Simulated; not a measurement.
# NiS (Millerite): a series of runs, part 2 of 2

Runs on NiS (Millerite), each read by itself: gap and moments.

DFT PBE+U, scalar-relativistic, plane waves, PAW.

### Step 5. Coarse mesh, to find the state of the open shells

The input, input.yaml:

```yaml
crystal:
  lattice:
    - [-4.9988954792, 2.8861136505, 1.1090806204]
    - [4.9988954792, 2.8861136505, 1.1090806204]
    - [0.0, 3.0e-10, -6.6544837214]
  atoms:
    - { symbol: Ni, position: [0.2604553105, 0.0, -0.0010398751], spin: 2.0 }
    - { symbol: Ni, position: [-0.2604553105, -0.2604553105, -0.1312675304], spin: -2.0 }
    - { symbol: Ni, position: [0.0, 0.2604553105, -0.0010398751], spin: 2.0 }
    - { symbol: S, position: [-0.3408598306, 0.0, -0.3645608783] }
    - { symbol: S, position: [0.3408598306, 0.3408598306, -0.1941309629] }
    - { symbol: S, position: [0.0, -0.3408598306, -0.3645608783] }
    - { symbol: Ni, position: [0.2604553105, 0.0, 0.4989601249], spin: -2.0 }
    - { symbol: Ni, position: [-0.2604553105, -0.2604553105, 0.3687324696], spin: 2.0 }
    - { symbol: Ni, position: [0.0, 0.2604553105, 0.4989601249], spin: -2.0 }
    - { symbol: S, position: [-0.3408598306, 0.0, 0.1354391217] }
    - { symbol: S, position: [0.3408598306, 0.3408598306, 0.305869037] }
    - { symbol: S, position: [0.0, -0.3408598306, 0.1354391217] }
basis:
  ecutwfc: 420
  ecutrho_ratio: 4
kpoints:
  mp_grid: { grid: [3, 3, 3] }
hamiltonian:
  xc: pbe
  hubbard: { sites: [{ species: Ni, l: d, u_eff: 6.2 }] }
scf:
  occupations: { method: gaussian, width: 0.05 }
output:
  forces: true
  stress: true
  eigenvalues: true
  populations: true
  hubbard: { sites: [{ species: Ni, l: d }] }
magnetization:
  spin_polarized: true
```

Run with:

```bash
$ dft run input.yaml --threads 4 --pin off --max-ram 10240MiB --backend cpu --events-out ev --progress --plain --runs-dir out
```

Output (excerpt; [...] marks lines left out):

```text
Warning: RAYON_NUM_THREADS=4 ignored (pool sized by the plan → 4); use --threads N
Ni: projections on atomic orbitals take those of the free atom [Ne] 3s2 3p6 3d8 4s2, of charge +0.00 (hamiltonian.pseudopotentials.projection_atoms); the dataset's partial waves leave at most 1.6e-6 of an orbital's norm unspanned inside its sphere
S: projections on atomic orbitals take those of the free atom [Ne] 3s2 3p4, of charge +0.00 (hamiltonian.pseudopotentials.projection_atoms); the dataset's partial waves leave at most 1.6e-7 of an orbital's norm unspanned inside its sphere
[...]
Pseudopotentials: kind: paw
Pseudopotential: Ni, paw, valence charge 18, recommended cutoff 420 eV (normal), Ni.paw
Pseudopotential: S, paw, valence charge 6, recommended cutoff 420 eV (normal), S.paw
Functional definition: PBE
[...]
Crystal: 12 atoms, lattice volume = 192.014 Å³
Basis set: ecut = 420 eV, 3771 PW (Γ), exchange–correlation on 80×80×90 points (8 copies of the dense FFT grid, shifted against one another)
[...]
WARN: an SCF from antiferromagnetic starting moments (2.00, 2.00, 2.00, 0.00, 0.00, 0.00, -2.00, -2.00, -2.00, 0.00, 0.00, 0.00 Bohr magnetons, atom by atom) was not made, by what the run has read of turns of its moments that order reads lower: the deck asks for what bars it, or types [...]
  Ni2 d_3D dn     Tr n = 3.7806  λ = 0.167 0.661 0.979 0.984 0.989  [yz 0.80 A''(0.99)/A(1.00) | xy 0.42 A'(0.97)/A(1.00) | 3× xz 0.26 A'(0.67)/A(1.00)]
  Ni6 d_3D: site group Cs (m); on the run's cell C1 (1)
  Ni6 d_3D up     Tr n = 3.7806  λ = 0.167 0.661 0.979 0.984 0.989  [yz 0.80 A''(0.99)/A(1.00) | xy 0.42 A'(0.97)/A(1.00) | 3× xz 0.26 A'(0.67)/A(1.00)]
  Ni6 d_3D dn     Tr n = 4.8899  λ = 0.960 0.963 0.986 0.989 0.993  [2× xy 0.34 A''(0.51)/A(1.00) | 3× x2-y2 0.29 A'(0.67)/A(1.00)]
  Ni7 d_3D: site group Cs (m)
  Ni7 d_3D up     Tr n = 4.9395  λ = 0.977 0.981 0.992 0.994 0.995  [5× z2 0.20 A'(0.60)]
  Ni7 d_3D dn     Tr n = 3.5235  λ = 0.243 0.310 0.989 0.989 0.992  [x2-y2 0.69 A'(1.00) | xz 0.99 A''(1.00) | 3× xy 0.33 A'(0.67)]
  Ni8 d_3D: site group Cs (m); on the run's cell C1 (1)
  Ni8 d_3D up     Tr n = 3.7806  λ = 0.167 0.661 0.979 0.984 0.989  [yz 0.80 A''(0.99)/A(1.00) | xy 0.42 A'(0.97)/A(1.00) | 3× xz 0.26 A'(0.67)/A(1.00)]
  Ni8 d_3D dn     Tr n = 4.8899  λ = 0.960 0.963 0.986 0.989 0.993  [2× xy 0.34 A''(0.51)/A(1.00) | 3× x2-y2 0.29 A'(0.67)/A(1.00)]
  Tr n, λ and their labels are of the run-group-symmetrised matrices; stabiliser: 4 of 8 elements of G0×{1,Θ} (closed), max defect 1.9e-5 at τ = 2.7e-3
```

Caution: the run may have ended on a state that is not the lowest.

Wall time 3.6 min (4 threads of Arm Neoverse V2, shared host); peak memory 1.8 GiB.

### Step 6. Coarse mesh, to find the state of the open shells

The input, input.yaml:

```yaml
crystal:
  lattice:
    - [0.0, 1.0e-10, -3.3272418607]
    - [-4.9988954792, 8.6583409517, 4.0e-10]
    - [4.9988954792, 2.8861136505, 1.1090806204]
  atoms:
    - { symbol: Ni, position: [-0.1323074054, 0.1302276552, -0.1302276552], spin: 2.0 }
    - { symbol: Ni, position: [-0.1323074054, -0.1302276552, -0.1302276552], spin: 2.0 }
    - { symbol: Ni, position: [-0.0020797502, 0.0, 0.2604553105], spin: -2.0 }
    - { symbol: S, position: [-0.5586918412, -0.1704299153, 0.1704299153] }
    - { symbol: S, position: [-0.5586918412, 0.1704299153, 0.1704299153] }
    - { symbol: S, position: [-0.7291217565, 0.0, -0.3408598306] }
    - { symbol: Ni, position: [0.3676925946, 0.6302276552, 0.3697723448], spin: -2.0 }
    - { symbol: Ni, position: [0.3676925946, 0.3697723448, 0.3697723448], spin: -2.0 }
    - { symbol: Ni, position: [0.4979202498, 0.5, 0.7604553105], spin: 2.0 }
    - { symbol: S, position: [-0.0586918412, 0.3295700847, 0.6704299153] }
    - { symbol: S, position: [-0.0586918412, 0.6704299153, 0.6704299153] }
    - { symbol: S, position: [-0.2291217565, 0.5, 0.1591401694] }
basis:
  ecutwfc: 420
  ecutrho_ratio: 4
kpoints:
  mp_grid: { grid: [4, 2, 3] }
hamiltonian:
  xc: pbe
  hubbard: { sites: [{ species: Ni, l: d, u_eff: 6.2 }] }
scf:
  occupations: { method: gaussian, width: 0.05 }
output:
  forces: true
  stress: true
  eigenvalues: true
  populations: true
  hubbard: { sites: [{ species: Ni, l: d }] }
magnetization:
  spin_polarized: true
```

Run with:

```bash
$ dft run input.yaml --threads 4 --pin off --max-ram 10240MiB --backend cpu --events-out ev --progress --plain --runs-dir out
```

Output (excerpt; [...] marks lines left out):

```text
Warning: RAYON_NUM_THREADS=4 ignored (pool sized by the plan → 4); use --threads N
Ni: projections on atomic orbitals take those of the free atom [Ne] 3s2 3p6 3d8 4s2, of charge +0.00 (hamiltonian.pseudopotentials.projection_atoms); the dataset's partial waves leave at most 1.6e-6 of an orbital's norm unspanned inside its sphere
S: projections on atomic orbitals take those of the free atom [Ne] 3s2 3p4, of charge +0.00 (hamiltonian.pseudopotentials.projection_atoms); the dataset's partial waves leave at most 1.6e-7 of an orbital's norm unspanned inside its sphere
[...]
Pseudopotentials: kind: paw
Pseudopotential: Ni, paw, valence charge 18, recommended cutoff 420 eV (normal), Ni.paw
Pseudopotential: S, paw, valence charge 6, recommended cutoff 420 eV (normal), S.paw
Functional definition: PBE
[...]
Crystal: 12 atoms, lattice volume = 192.014 Å³
Basis set: ecut = 420 eV, 3795 PW (Γ), exchange–correlation on 48×144×80 points (8 copies of the dense FFT grid, shifted against one another)
[...]
WARN: an SCF from ferrimagnetic starting moments (2.00, -2.00, 2.00, 0.00, 0.00, 0.00, 2.00, -2.00, 2.00, 0.00, 0.00, 0.00 Bohr magnetons, atom by atom) was not made, by what the run has read of turns of its moments that order reads lower: the deck asks for what bars it, or types moments [...]
  Ni6 d_3D dn     Tr n = 4.9325  λ = 0.976 0.977 0.992 0.994 0.994  [2× yz 0.38 A''(0.52)/A(1.00) | 3× z2 0.26 A'(0.68)/A(1.00)]
  Ni7 d_3D: site group Cs (m); on the run's cell C1 (1)
  Ni7 d_3D up     Tr n = 3.9487  λ = 0.147 0.860 0.974 0.980 0.988  [xz 1.00 A''(1.00)/A(1.00) | x2-y2 0.73 A'(0.99)/A(1.00) | xy 0.98 A''(0.98)/A(1.00) | yz 0.94 A'(1.00)/A(1.00) | z2 0.71 A'(0.99)/A(1.00)]
  Ni7 d_3D dn     Tr n = 4.8227  λ = 0.907 0.958 0.983 0.985 0.990  [x2-y2 0.71 A'(0.98)/A(1.00) | xz 0.98 A''(0.99)/A(1.00) | xy 0.97 A''(0.98)/A(1.00) | yz 0.93 A'(0.98)/A(1.00) | z2 0.70 A'(1.00)/A(1.00)]
  Ni8 d_3D: site group Cs (m)
  Ni8 d_3D up     Tr n = 4.9401  λ = 0.979 0.981 0.992 0.994 0.995  [yz 0.52 A''(0.67) | xy 0.27 A'(0.63) | x2-y2 0.59 A''(0.96) | 2× z2 0.38 A'(1.00)]
  Ni8 d_3D dn     Tr n = 3.5652  λ = 0.270 0.329 0.986 0.989 0.992  [xy 0.56 A'(0.97) | yz 0.74 A''(0.97) | x2-y2 0.78 A''(0.97) | xz 0.64 A'(0.98) | z2 0.67 A'(1.00)]
  Tr n, λ and their labels are of the run-group-symmetrised matrices; stabiliser: 2 of 8 elements of G0×{1,Θ} (closed), max defect 5.9e-5 at τ = 3.2e-4
```

Caution: the run may have ended on a state that is not the lowest.

Run time: 5.7 min. Hardware: 4 threads of Arm Neoverse V2, shared host; peak memory 1.9 GiB.

### Step 7. Coarse mesh, to find the state of the open shells

The input, input.yaml:

```yaml
crystal:
  lattice:
    - [4.9988954792, -2.8861136507, 2.2181612403]
    - [0.0, 5.772227301, 2.2181612407]
    - [-4.9988954792, -2.8861136507, 2.2181612403]
  atoms:
    - { symbol: Ni, position: [-0.1291877801, 0.1312675304, 0.1312675304], spin: 2.0 }
    - { symbol: Ni, position: [0.1312675304, -0.1291877801, 0.1312675304], spin: 2.0 }
    - { symbol: Ni, position: [0.1312675304, 0.1312675304, -0.1291877801], spin: -2.0 }
    - { symbol: S, position: [0.5349907936, 0.194130963, 0.194130963] }
    - { symbol: S, position: [0.1941309629, 0.5349907936, 0.1941309629] }
    - { symbol: S, position: [0.194130963, 0.194130963, 0.5349907936] }
    - { symbol: Ni, position: [0.3708122199, 0.6312675303, 0.6312675303], spin: -2.0 }
    - { symbol: Ni, position: [0.6312675303, 0.3708122199, 0.6312675303], spin: -2.0 }
    - { symbol: Ni, position: [0.6312675303, 0.6312675303, 0.3708122199], spin: 2.0 }
    - { symbol: S, position: [1.0349907936, 0.694130963, 0.694130963] }
    - { symbol: S, position: [0.694130963, 1.0349907936, 0.694130963] }
    - { symbol: S, position: [0.694130963, 0.694130963, 1.0349907936] }
basis:
  ecutwfc: 420
  ecutrho_ratio: 4
kpoints:
  mp_grid: { grid: [3, 3, 3] }
hamiltonian:
  xc: pbe
  hubbard: { sites: [{ species: Ni, l: d, u_eff: 6.2 }] }
scf:
  occupations: { method: gaussian, width: 0.05 }
output:
  forces: true
  stress: true
  eigenvalues: true
  populations: true
  hubbard: { sites: [{ species: Ni, l: d }] }
magnetization:
  spin_polarized: true
```

Run with:

```bash
$ dft run input.yaml --threads 4 --pin off --max-ram 10240MiB --backend cpu --events-out ev --progress --plain --runs-dir out
```

Output (excerpt; [...] marks lines left out):

```text
Warning: RAYON_NUM_THREADS=4 ignored (pool sized by the plan → 4); use --threads N
Ni: projections on atomic orbitals take those of the free atom [Ne] 3s2 3p6 3d8 4s2, of charge +0.00 (hamiltonian.pseudopotentials.projection_atoms); the dataset's partial waves leave at most 1.6e-6 of an orbital's norm unspanned inside its sphere
S: projections on atomic orbitals take those of the free atom [Ne] 3s2 3p4, of charge +0.00 (hamiltonian.pseudopotentials.projection_atoms); the dataset's partial waves leave at most 1.6e-7 of an orbital's norm unspanned inside its sphere
[...]
Pseudopotentials: kind: paw
Pseudopotential: Ni, paw, valence charge 18, recommended cutoff 420 eV (normal), Ni.paw
Pseudopotential: S, paw, valence charge 6, recommended cutoff 420 eV (normal), S.paw
Functional definition: PBE
[...]
Crystal: 12 atoms, lattice volume = 192.014 Å³
Basis set: ecut = 420 eV, 3763 PW (Γ), exchange–correlation on 90×90×90 points (8 copies of the dense FFT grid, shifted against one another)
[...]
WARN: an SCF from antiferromagnetic starting moments (2.00, 2.00, 2.00, 0.00, 0.00, 0.00, -2.00, -2.00, -2.00, 0.00, 0.00, 0.00 Bohr magnetons, atom by atom) was not made, by what the run has read of turns of its moments that order reads lower: the deck asks for what bars it, or types [...]
  Ni2 d_3D: site group Cs (m)
  Ni2 d_3D up     Tr n = 3.5346  λ = 0.263 0.301 0.989 0.990 0.992  [xy 0.52 A'(1.00) | yz 0.74 A''(1.00) | 3× x2-y2 0.27 A'(0.67)]
  Ni2 d_3D dn     Tr n = 4.9355  λ = 0.976 0.979 0.992 0.993 0.995  [2× yz 0.38 A'(0.50) | 3× z2 0.28 A'(0.67)]
  Ni6 d_3D: site group Cs (m)
  Ni6 d_3D up     Tr n = 3.7636  λ = 0.168 0.642 0.980 0.983 0.989  [yz 0.71 A''(1.00) | xy 0.61 A'(0.99) | 2× x2-y2 0.43 A'(0.51) | z2 0.64 A'(0.99)]
  Ni6 d_3D dn     Tr n = 4.8962  λ = 0.963 0.965 0.987 0.989 0.992  [2× yz 0.41 A''(0.51) | 3× xz 0.28 A'(0.67)]
  Ni7 d_3D: site group Cs (m)
  Ni7 d_3D up     Tr n = 3.7636  λ = 0.168 0.642 0.980 0.983 0.989  [xz 0.99 A''(1.00) | x2-y2 0.69 A'(0.99) | 2× xy 0.49 A'(0.51) | z2 0.64 A'(0.99)]
  Ni7 d_3D dn     Tr n = 4.8962  λ = 0.963 0.965 0.987 0.989 0.992  [2× xz 0.48 A''(0.51) | 3× yz 0.32 A'(0.67)]
  Ni8 d_3D: site group Cs (m)
  Ni8 d_3D up     Tr n = 4.9355  λ = 0.976 0.979 0.992 0.993 0.995  [2× yz 0.38 A'(0.50) | 3× z2 0.28 A'(0.67)]
  Ni8 d_3D dn     Tr n = 3.5346  λ = 0.263 0.301 0.989 0.990 0.992  [xy 0.52 A'(1.00) | yz 0.74 A''(1.00) | 3× x2-y2 0.27 A'(0.67)]
  Tr n, λ and their labels are of the run-group-symmetrised matrices; stabiliser: 4 of 24 elements of G0×{1,Θ} (closed), max defect 1.0e-4 at τ = 1.2e-3
```

Caution: the run may have ended on a state that is not the lowest.

It took 2.7 min on 4 threads of Arm Neoverse V2, shared host; peak memory 1.8 GiB.

### Step 8. The runs at a glance

The summary covers parts 1 to 2.

| step | level | volume (Å³/atom) | pressure (GPa) | gap on the mesh (eV) | largest spin moment (μB) | time |
| --- | --- | --- | --- | --- | --- | --- |
| 2 | PBE+U, scalar-relativistic | 16.001 | 0.0 | metal | 1.32 | 29 s |
| 3 | PBE+U, scalar-relativistic | 16.001 | -1.9 | metal | 1.20 | 29 s |
| 4 | PBE+U, scalar-relativistic | 16.001 | 0.0 | metal | 1.33 | 27 s |
| 5 | PBE+U, scalar-relativistic | 16.001 | -1.0 | metal | 1.43 | 3.6 min |
| 6 | PBE+U, scalar-relativistic | 16.001 | -0.5 | metal | 1.38 | 5.7 min |
| 7 | PBE+U, scalar-relativistic | 16.001 | -0.9 | metal | 1.41 | 2.7 min |

Each row holds for the state that its run reached, which need not be the ground state, so the rows aren't joined into a trend here.
